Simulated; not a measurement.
# SiO2: from the listed structure to its properties, part 3 of 3

Aim: for SiO2, relax cell and atoms, see whether it has a gap, which orbitals make up the states near it and how charge is shared and get the carriers' masses.

DFT r2SCAN, scalar-relativistic, plane waves, PAW.

### Step 6. Bands, states and charges

input.yaml reads:

```yaml
crystal:
  lattice:
    - [-2.4732445746, 2.4732445746, 3.6563571981]
    - [2.4732445746, -2.4732445746, 3.6563571981]
    - [2.4732445746, 2.4732445746, -3.6563571981]
  atoms:
    - { symbol: Si, position: [0.0, 0.0, 0.0] }
    - { symbol: Si, position: [0.75, 0.25, 0.5] }
    - { symbol: O, position: [0.9731664989, 0.625, 0.8481664989] }
    - { symbol: O, position: [0.375, 0.2231664989, 0.3481664989] }
    - { symbol: O, position: [0.7768335011, 0.125, 0.1518335011] }
    - { symbol: O, position: [0.875, 0.0268335011, 0.6518335011] }
basis:
  ecutwfc: 500
kpoints:
  mp_grid: { grid: [8, 8, 8] }
  band_path:
    path:
      - [[0.0, 0.0, 0.0], [0.0, 0.0, 0.5], [0.25, 0.25, 0.25], [0.0, 0.5, 0.0], [0.0, 0.0, 0.0], [0.5, 0.5, -0.5], [0.36438706, 0.63561294, -0.36438706]]
      - [[-0.36438706, 0.36438706, 0.36438706], [0.0, 0.0, 0.0]]
      - [[0.0, 0.0, 0.5], [-0.22877412, 0.22877412, 0.5]]
      - [[0.5, 0.5, -0.22877412], [0.5, 0.5, -0.5]]
    npoints: 14
hamiltonian:
  xc: r2scan
scf:
  occupations: { method: gaussian, width: 0.02 }
  n_extra_bands: 15
output:
  forces: true
  stress: true
  eigenvalues: true
  populations: true
  dos: { projected: true, de: 0.02, nscf_kmesh: { grid: [12, 12, 12] } }
  bader: true
  write_density: true
  write_potential: true
  elf: true
  volumetric_format: npy
```

Command:

```
$ dft run input.yaml --threads 1 --pin off --max-ram 2560MiB --backend cpu --events-out ev --progress --plain --runs-dir out
```

What it wrote:

```text
Warning: RAYON_NUM_THREADS=1 ignored (pool sized by the plan → 1); use --threads N
scf.n_extra_bands = 15 over 16 filled bands (N_el = 32.0): the run solves 31 bands
Engine: dft, aarch64-unknown-linux-gnu
Pseudopotentials: kind: paw
Pseudopotential: Si, paw, valence charge 4, recommended cutoff 500 eV (meta_gga), Si.paw
Pseudopotential: O, paw, valence charge 6, recommended cutoff 500 eV (meta_gga), O.paw
Functional definition: r2SCAN
  parameter k0 = 0.174
  parameter k1 = 0.065
  parameter a1 = 4.9479
  exchange = r2scan_x(k0 = k0, k1 = k1, a1 = a1)
  correlation = r2scan_c
Crystal: 6 atoms, lattice volume = 89.463 Å³
Basis set: ecut = 500 eV, 2261 PW (Γ), exchange–correlation on 160×160×160 points (64 copies of the dense FFT grid, shifted against one another)
Bands: 31, of which v1, the nominal top of the filled ones, is band 16 counted from 1 (15 counted from 0)
Symmetry: 8 space group operations
Space group: I-42d (ITA 122), of the structure as read, at distance tolerance 4.5e-5 Å
k-points: 59 of 512 (time reversal used)
Non-local potential: Si, projectors of the file, l = 0: 2, l = 1: 2, l = 2: 2
Non-local potential: O, projectors of the file, l = 0: 2, l = 1: 2, l = 2: 1
PAW form: soft (Blöchl's): semilocal exchange-correlation on the pseudo side does not see the compensation charge
PAW frozen core: Si, regenerated for the run's functional (the file was generated under x = pbe(κ = 0.804, μ = 0.2195149727645171), c = pbe(β = 0.06672455060314922))
PAW frozen core: O, regenerated for the run's functional (the file was generated under x = pbe(κ = 0.804, μ = 0.2195149727645171), c = pbe(β = 0.06672455060314922))
PAW one-centre angular grid: Si, 302 points (default); XC on 160 Gauss nodes
PAW one-centre angular grid: O, 302 points (default); XC on 160 Gauss nodes
Initial density: superposition of atomic densities (neutral atoms: chi_scale 0, normalization atom), corrected by the library's trained network
Initial wavefunctions: pseudopotential atomic-orbital guess
Functional: x = r2scan, c = r2scan; τ floored in thin density (d = 2e-4 eV/Å³)
SCF iter   1: F=—  HF=-3559.992297 eV  |F-HF|=—  |Δ(HF+E_count)|=         —  Δρ=6.98e-3  dr2=4.34e-2  dr2_τ=5.31e-1  ethr=1.77e-3  ⟨swp⟩=6.1  Hψ=10234  notcnv=0  defer=192
preconditioner: auto → none  [insulator: Δε(μ)=6.607 eV  Ē_g=20.888 eV  σ=0.020 eV  W_gap=1.00  n_scr=14 (ndim 8)  ℏωp=22.2 eV  f_vac=0.250  D(μ)=0.00/eV (n_scr^D=0)  ε∞_Penn≈2.1]
SCF iter   2: F=—  HF=-3560.158743 eV  |F-HF|=—  |Δ(HF+E_count)|=   1.66e-1  Δρ=4.30e-3  dr2=6.55e-3  dr2_τ=1.37e-3  ethr=1.36e-4  ⟨swp⟩=3.0  Hψ=4018  notcnv=0  defer=498
SCF iter   3: F=—  HF=-3560.158606 eV  |F-HF|=—  |Δ(HF+E_count)|=   1.37e-4  Δρ=1.37e-3  dr2=8.89e-4  dr2_τ=1.06e-4  ethr=2.05e-5  ⟨swp⟩=3.0  Hψ=2662  notcnv=0  defer=498
SCF iter   4: F=—  HF=-3560.158591 eV  |F-HF|=—  |Δ(HF+E_count)|=   1.52e-5  Δρ=2.23e-4  dr2=3.07e-5  dr2_τ=2.89e-6  ethr=2.78e-6  ⟨swp⟩=2.1  Hψ=2396  notcnv=0  defer=498
SCF iter   5: F=—  HF=-3560.158583 eV  |F-HF|=—  |Δ(HF+E_count)|=   7.71e-6  Δρ=5.54e-5  dr2=1.84e-6  dr2_τ=1.37e-7  ethr=9.59e-8  ⟨swp⟩=2.0  Hψ=2158  notcnv=0  defer=498
SCF iter   6: F=—  HF=-3560.158583 eV  |F-HF|=—  |Δ(HF+E_count)|=   5.17e-7  Δρ=1.25e-5  dr2=1.01e-7  dr2_τ=3.84e-9  ethr=5.75e-9  ⟨swp⟩=3.0  Hψ=2414  notcnv=0  defer=498
SCF iter   7: F=-3560.158583 eV  HF=-3560.158583 eV  |F-HF|=9.60e-11  |Δ(HF+E_count)|=   3.05e-8  Δρ=8.12e-7  dr2=2.02e-10  dr2_τ=8.39e-11  ethr=3.13e-10  ⟨swp⟩=15.5  Hψ=13594  notcnv=0
SCF 1 converged in 7 iterations: F = -3560.158583 eV  dr2 = 2.02e-10
NSCF: frozen V_eff on 130 k-points
NSCF: frozen V_eff on 163 k-points
SCF converged after 7 iterations
Free energy (F): -3560.158583 eV
Harris-Foulkes:  -3560.158583 eV  (|F-HF|=9.60e-11)
Internal energy: -3560.158583 eV  (E = F + TS)
E sigma→0 (E₀):  -3560.158583 eV
Fermi energy:    3.627945 eV
--- Per-component energies (eV) ---
  E_band       = -211.454488
  E_kinetic    = 810.183526
  E_local      = -2342.141125  (includes V_loc(G=0)·N_el)
  E_nonlocal   = 236.028142
  E_hartree    = 869.907531
  E_xc         = -400.051491
  E_vxc        = -529.742222  (∫ρ·V_xc dr)
  E_paw        = -1683.799424  (= ΣΔE_a)
  E_vpaw       = -159.109783  (= ΣTr[D̂ρ^β])
  E_aug_tail   = 0.004225  (compensation charges beyond the density's cutoff)
  E_vtau       = 33.507805  (kinetic-family band-sum trace: ∫τ·v_τ [+ j·A + Jᵃ·Aᵃ] dr)
  E_ewald      = -1050.009338
  E_core_change = -0.280630  (= ΣΔE_core)
  E_smearing   = -0.000000  (= −TS)
  E_closure    = -0.000000  (closes the sum)
  Σ components = -3560.158583   (vs F -3560.158583, Δ=0.00e0)
--- Forces (eV/Å), atoms counted from 1 ---
  atom   1  Si     0.00000000    -0.00000000     0.00000000
  atom   2  Si     0.00000000     0.00000000     0.00000000
  atom   3  O     -0.00000000    -0.00061324     0.00000000
  atom   4  O     -0.00061324     0.00000000     0.00000000
  atom   5  O     -0.00000000     0.00061324     0.00000000
  atom   6  O      0.00061324    -0.00000000     0.00000000
  max |Σ_I F_I| component: 1.39e-17 eV/Å
--- Stress (GPa, compression-positive) ---
       -0.006413       0.000000       0.000000
       -0.000000      -0.006413       0.000000
        0.000000       0.000000       0.003566
  P = ⅓ Tr σ = -0.0031 GPa (-0.031 kbar)
--- Band table (eV; the first three rows and the last of 59) ---
  k-point 0: bands = ["-19.8273", "-17.7796", "-17.7796", "-17.7203", "-8.9095", "-5.2202", "-5.2202", "-4.9485", "-2.2333", "-1.7906", "-1.2578", "-1.2578", "-1.2054", "-0.3660", "0.3496", "0.3496", "6.9063", "10.0724", "12.0787", "12.1067", "12.1067", "13.1983", "13.1983", "14.1919", "14.6985", "15.2447", "16.5314", "16.5314", "16.8378", "17.3423", "18.5422"]
  k-point 1: bands = ["-19.7633", "-17.8796", "-17.7833", "-17.7280", "-8.7514", "-5.3615", "-5.1404", "-4.8613", "-2.2735", "-1.7356", "-1.4481", "-1.2671", "-1.2619", "-0.3353", "0.3013", "0.3041", "7.2449", "10.2882", "11.4994", "11.9020", "12.6821", "12.8686", "13.1676", "14.0283", "14.8603", "15.1184", "16.6114", "16.8584", "17.1443", "17.5143", "18.7755"]
  k-point 2: bands = ["-19.5771", "-18.1490", "-17.7912", "-17.7485", "-8.3118", "-5.7181", "-4.9296", "-4.6975", "-2.3805", "-1.8237", "-1.6239", "-1.4423", "-1.2347", "-0.3106", "0.1772", "0.1952", "8.1272", "10.7902", "11.1495", "11.4960", "12.6377", "12.9169", "13.2704", "13.3646", "14.6191", "15.1237", "16.6235", "16.9188", "17.9129", "18.2689", "18.9304"]
  k-point 58: bands = ["-18.9083", "-18.9083", "-17.8114", "-17.8114", "-6.7702", "-6.7702", "-4.6281", "-4.6281", "-2.1649", "-2.1649", "-1.7443", "-1.7443", "-1.1528", "-1.1528", "0.0350", "0.0350", "9.9862", "9.9862", "11.4767", "11.4767", "13.0298", "13.0298", "14.2371", "14.2371", "15.1207", "15.1207", "15.6213", "15.6213", "18.0851", "18.0851", "19.3992"]
--- Löwdin populations: 6 sites ---
  site symbol       q [e]
     0     Si      2.1176
     1     Si      2.1176
     2      O      6.8311
     3      O      6.8311
     4      O      6.8311
     5      O      6.8311
  spilling = 0.013762 (of n_electrons = 32.000000)
--- Bader charges: 6 sites ---
  site symbol  charge [e]  shift [e]
     0     Si      3.3662     0.0092
     1     Si      3.3662     0.0092
     2      O     -1.6831     0.0046
     3      O     -1.6831     0.0046
     4      O     -1.6831     0.0046
     5      O     -1.6831     0.0046
  estimated error of the sums over rays = 4.4e-4 e
```

Wall time 3.2 min (1 thread of Arm Neoverse V1, shared host); peak memory 0.74 GiB.

Site by site:

```csv
atom,Löwdin electrons,Bader charge (e),Bader volume (Å³)
Si1,2.12,+3.37,2.7
Si2,2.12,+3.37,2.7
O3,6.83,-1.68,18.9
O4,6.83,-1.68,18.9
O5,6.83,-1.68,18.9
O6,6.83,-1.68,18.9
```

The Löwdin counts miss 0.44 of the 32 electrons, which the atomic orbitals do not span, so they are no charges.

From bands.tsv, the levels nearest the gap at the path's corners, in eV from the valence-band top:

```tsv
point	band 13	band 14	band 15	band 16	band 17	band 18	band 19
Γ	-1.56	-0.72	0.00	0.00	6.56	9.72	11.73
X	-0.98	-0.98	-0.34	-0.34	9.88	9.88	11.24
P	-1.01	-1.01	-0.44	-0.44	10.25	10.25	10.43
N	-1.50	-0.79	-0.49	-0.15	9.07	9.60	10.53
Γ	-1.56	-0.72	0.00	0.00	6.56	9.72	11.73
M	-1.50	-1.50	-0.31	-0.31	9.64	9.64	11.13
S	-1.42	-1.14	-0.64	-0.26	9.97	10.10	10.11
S0	-1.42	-1.14	-0.64	-0.26	9.97	10.10	10.11
Γ	-1.56	-0.72	0.00	0.00	6.56	9.72	11.73
X	-0.98	-0.98	-0.34	-0.34	9.88	9.88	11.24
R	-1.08	-1.08	-0.46	-0.46	10.24	10.24	10.52
G	-1.08	-1.08	-0.46	-0.46	10.24	10.24	10.52
M	-1.50	-1.50	-0.31	-0.31	9.64	9.64	11.13
```

Highest filled and lowest empty level along the path:

```
distance (1/Å)  highest filled (eV)  lowest empty (eV)
          0.00                 0.00               6.56
          0.26                -0.06               6.99
          0.51                -0.19               8.09
          0.77                -0.31               9.36
          0.96                -0.34               9.89
          1.08                -0.38               9.96
          1.21                -0.42              10.10
          1.33                -0.44              10.25
          1.51                -0.28               9.92
          1.69                -0.18               9.43
          1.87                -0.15               9.11
          2.07                -0.14               8.71
          2.29                -0.11               7.69
          2.51                -0.04               6.88
          2.73                 0.00               6.56
          2.98                -0.08               6.96
          3.22                -0.22               7.97
          3.47                -0.31               9.16
          3.64                -0.31               9.64
          3.74                -0.30               9.70
          3.83                -0.29               9.82
          3.93                -0.26               9.97
          4.13                -0.20               9.12
          4.40                -0.10               7.81
          4.66                -0.02               6.82
          4.86                -0.34               9.88
          4.98                -0.36               9.91
          5.09                -0.41              10.01
          5.21                -0.46              10.17
          5.30                -0.46              10.25
          5.44                -0.41               9.98
          5.58                -0.35               9.75
          5.72                -0.32               9.64
```

Counts of states by energy window (eV from the valence-band top), total and by projection:

| from | to | total | Si 3p | O 2s | O 2p |
| --- | --- | --- | --- | --- | --- |
| -6 | -5 | 3.37 | 0.66 | 0.02 | 2.63 |
| -5 | -4 | 1.04 | 0.19 | 0.00 | 0.83 |
| -4 | -3 | 0.00 | 0.00 | 0.00 | 0.00 |
| -3 | -2 | 5.77 | 0.39 | 0.16 | 5.09 |
| -2 | -1 | 4.72 | 0.16 | 0.06 | 4.39 |
| -1 | 0 | 5.49 | 0.06 | 0.05 | 5.30 |
| 0 | 1 | 0.03 | 0.00 | 0.00 | 0.03 |
| 1 | 2 | 0.00 | 0.00 | 0.00 | 0.00 |
| 2 | 3 | 0.00 | 0.00 | 0.00 | 0.00 |
| 3 | 4 | 0.00 | 0.00 | 0.00 | 0.00 |
| 4 | 5 | 0.00 | 0.00 | 0.00 | 0.00 |
| 5 | 6 | 0.00 | 0.00 | 0.00 | 0.00 |
| 6 | 7 | 0.05 | 0.00 | 0.01 | 0.00 |
| 7 | 8 | 0.32 | 0.08 | 0.06 | 0.02 |
| 8 | 9 | 0.67 | 0.23 | 0.11 | 0.05 |
| 9 | 10 | 1.28 | 0.56 | 0.18 | 0.10 |
| 10 | 11 | 3.98 | 1.87 | 0.40 | 0.28 |

Below -6 eV lie 12 or so more states.

Axes a, b and c in the maps are those of this run's conventional cell (a, b, c = 4.946, 4.946, 7.313 Å).

Density in a lattice plane of the grid's cell (edges 4.95 and 7.31 Å, at 0.000 of the third edge), which holds Si.

Ten even steps from ' ' (0.00 e/Å³) to '@' (2.77 e/Å³):
```
  ..::====::..      ..::====::..
....==##@@##--..  ..--##@@##==..
  ..--**@@##==......==##@@**--..
    ..::====::..  ..::====::..  
        ......      ......      
                                
              ......            
                                
                                
                                
                                
                                
                                
                                
                                
                                
                                
....                          ..
                                
    ......              ......  
```
Columns run along the first of these edges and rows up along the second, over one cell in 16 and 20 even steps from the bottom left corner. Atoms in the plane (fractional): Si at (0.00, 0.00), Si at (0.50, 0.75).

ELF in the same plane.

Ten even steps from ' ' (0.00) to '@' (0.83):
```
  --%%@@@@@@##--  --##@@@@@@%%--
..**@@@@@@@@@@++..++@@@@@@@@@@**
..++@@@@@@@@@@**..**@@@@@@@@@@++
  --##@@@@@@%%--..--%%@@@@@@##--
  ..==++****--..==..--****++==..
      ........  ..  ........    
          ..::::..::::..        
        ..::::......::::..      
          ....      ....        
                                
                                
                                
                                
                                
                                
    ....                  ....  
....::::..              ..::::..
..::::..                  ..::::
    ........          ........  
**..::******==..  ..==******::..
```
Columns run along the first of these edges and rows up along the second, over one cell in 16 and 20 even steps from the bottom left corner. Atoms in the plane (fractional): Si at (0.00, 0.00), Si at (0.50, 0.75).

Both are smooth fields of the valence electrons: close to the nuclei they are not physical.

Maxima of ELF outside the ion cores: 0.86 in the shell around O, 0.7 Å from O; 0.86 on the O–Si line, 0.8 Å from O.

### Step 7. Band edges anywhere in the zone

input.yaml reads:

```yaml
crystal:
  lattice:
    - [-2.4732445746, 2.4732445746, 3.6563571981]
    - [2.4732445746, -2.4732445746, 3.6563571981]
    - [2.4732445746, 2.4732445746, -3.6563571981]
  atoms:
    - { symbol: Si, position: [0.0, 0.0, 0.0] }
    - { symbol: Si, position: [0.75, 0.25, 0.5] }
    - { symbol: O, position: [0.9731664989, 0.625, 0.8481664989] }
    - { symbol: O, position: [0.375, 0.2231664989, 0.3481664989] }
    - { symbol: O, position: [0.7768335011, 0.125, 0.1518335011] }
    - { symbol: O, position: [0.875, 0.0268335011, 0.6518335011] }
basis:
  ecutwfc: 500
kpoints:
  mp_grid: { grid: [8, 8, 8] }
  band_path: { path: [VBM, CBM], npoints: 2 }
hamiltonian:
  xc: r2scan
scf:
  occupations: { method: gaussian, width: 0.02 }
output:
  forces: false
  stress: false
  eigenvalues: true
checkpoint:
  read: start.run
  write: ck
  compress: false
  write_wavefunctions: false
  write_every: 100000
```

Command:

```
$ dft run input.yaml --threads 1 --pin off --max-ram 2560MiB --backend cpu --events-out ev --progress --plain --runs-dir out
```

What it wrote, shortened:

```text
Warning: RAYON_NUM_THREADS=1 ignored (pool sized by the plan → 1); use --threads N
[...]
[... 4 set-up lines as earlier in the session ...]
[...]
Crystal: 6 atoms, lattice volume = 89.463 Å³
[...]
NSCF: frozen V_eff on 30 k-points
NSCF: frozen V_eff on 30 k-points
NSCF: frozen V_eff on 7 k-points
NSCF: frozen V_eff on 6 k-points
NSCF: frozen V_eff on 3 k-points
NSCF: frozen V_eff on 3 k-points
NSCF: frozen V_eff on 3 k-points
NSCF: frozen V_eff on 3 k-points
SCF converged after 2 iterations
Free energy (F): -3560.158583 eV
[...]
E sigma→0 (E₀):  -3560.158583 eV
Fermi energy:    3.627932 eV
[...]
--- Band table (eV; the first three rows and the last of 59) ---
[... band rows left out ...]
[...]
```

Wall time 34 s (1 thread of Arm Neoverse V1, shared host); peak memory 0.54 GiB.

start.run is the saved state of the run that this one goes on from.

### Step 8. Levels beside the edges

input.yaml, as its differences from that of step 7:

```diff
@@ -16,3 +16,2 @@
   mp_grid: { grid: [8, 8, 8] }
-  band_path: { path: [VBM, CBM], npoints: 2 }
 hamiltonian:
@@ -25,2 +24,35 @@
   eigenvalues: true
+  eigenstates:
+    kpoints:
+      - [0.0, 0.0, 0.0]
+      - [-0.007872582, 0.007872582, 0.007872582]
+      - [0.007872582, -0.007872582, -0.007872582]
+      - [0.007872582, -0.007872582, 0.007872582]
+      - [-0.007872582, 0.007872582, -0.007872582]
+      - [0.011638546, 0.011638546, -0.011638546]
+      - [-0.011638546, -0.011638546, 0.011638546]
+      - [0.0, 0.0, 0.011133512]
+      - [0.0, 0.0, -0.011133512]
+      - [0.002662939, 0.013796451, -0.002662939]
+      - [-0.002662939, -0.013796451, 0.002662939]
+      - [0.013796451, 0.002662939, -0.002662939]
+      - [-0.013796451, -0.002662939, 0.002662939]
+      - [0.006719518, 0.006719518, 0.002370957]
+      - [-0.006719518, -0.006719518, -0.002370957]
+      - [0.0, 0.0, 0.0]
+      - [-0.007872582, 0.007872582, 0.007872582]
+      - [0.007872582, -0.007872582, -0.007872582]
+      - [0.007872582, -0.007872582, 0.007872582]
+      - [-0.007872582, 0.007872582, -0.007872582]
+      - [0.011638546, 0.011638546, -0.011638546]
+      - [-0.011638546, -0.011638546, 0.011638546]
+      - [0.0, 0.0, 0.011133512]
+      - [0.0, 0.0, -0.011133512]
+      - [0.002662939, 0.013796451, -0.002662939]
+      - [-0.002662939, -0.013796451, 0.002662939]
+      - [0.013796451, 0.002662939, -0.002662939]
+      - [-0.013796451, -0.002662939, 0.002662939]
+      - [0.006719518, 0.006719518, 0.002370957]
+      - [-0.006719518, -0.006719518, -0.002370957]
+    e_range: [-8.056692, 8.056692]
 checkpoint:
```

Command:

```
$ dft run input.yaml --threads 1 --pin off --max-ram 2560MiB --backend cpu --events-out ev --progress --plain --runs-dir out
```

What it wrote, shortened:

```text
[...]
NSCF: frozen V_eff on 30 k-points
SCF converged after 2 iterations
Free energy (F): -3560.158583 eV
[...]
E sigma→0 (E₀):  -3560.158583 eV
Fermi energy:    3.627932 eV
[...]
--- Band table (eV; the first three rows and the last of 59) ---
  k-point 0: bands = ["-19.8273", "-17.7797", "-17.7797", "-17.7204", "-8.9095", "-5.2202", "-5.2202", "-4.9485", "-2.2333", "-1.7906", "-1.2578", "-1.2578", "-1.2054", "-0.3661", "0.3496", "0.3496", "6.9063", "10.0724", "12.0787", "12.1067", "12.1067", "13.1983"]
[...]
```

Wall time 29 s (1 thread of Arm Neoverse V1, shared host); peak memory 0.53 GiB.

The search puts the valence top at k = (0.000, 0.000, 0.000) and the conduction bottom at (0.000, 0.000, 0.000), 6.56 eV apart.

Effective masses from the curvature, by central differences over 0.02 1/Å, in electron masses along Cartesian directions (n/a: flat, of the wrong sign, or not an extremum):

```csv
carrier,band,x,y,z,[110],[101],[011],[111]
hole,16,6.85,6.85,2.72,4.01,3.89,3.89,3.47
hole,15,2.74,2.74,2.72,3.80,2.73,2.73,3.36
electron,17,0.55,0.55,0.54,0.55,0.54,0.54,0.55
```

### Step 9. What came out

The summary covers parts 1 to 3. Changes of volume or cell count from the first structure of part 1.

```
                                                               quantity                                                                      value
                                            relaxed cell (conventional)  a = 4.946 Å, b = 4.946 Å, c = 7.313 Å, α = 90.00°, β = 90.00°, γ = 90.00°
                                                   space group (0.01 Å)                                                            I-42d (No. 122)
                                                                 volume                                                              14.91 Å³/atom
formation energy (elements from runs with the same settings, not shown)                                                              -3.02 eV/atom
                                                                    gap                                                6.56 eV, direct on the path
                                                          Bader charges                                                        Si +3.37, O -1.68 e
                                                      gap over the zone                                                            6.56 eV, direct
                          valence top, conduction bottom (fractional k)                               (0.000, 0.000, 0.000), (0.000, 0.000, 0.000)
                                                            hole masses                               2.72 to 6.85 m0 along the directions sampled
                                                        electron masses                               0.54 to 0.55 m0 along the directions sampled
                          step 4, run with KSPACING 60 (against step 3)                                                                    refused
```

**Reading.** The cell grew by 6.0 % in volume on relaxing. It has a gap of 6.56 eV, with the valence top at Γ and the conduction bottom at Γ on the path. Of the projected weight, the top eV of the valence band is O 2p (98 %), and the lowest eV of the conduction band Si 3s (50 %) and O 2s (24 %). The charge transfer is large (3.4 e by Bader), and the ELF peak of 0.86 on the O–Si line shows directed, polar covalent bonding. The curvatures give 0.54 m0 for electrons and 2.72 to 6.85 m0 for holes. These cover the sampled directions only.
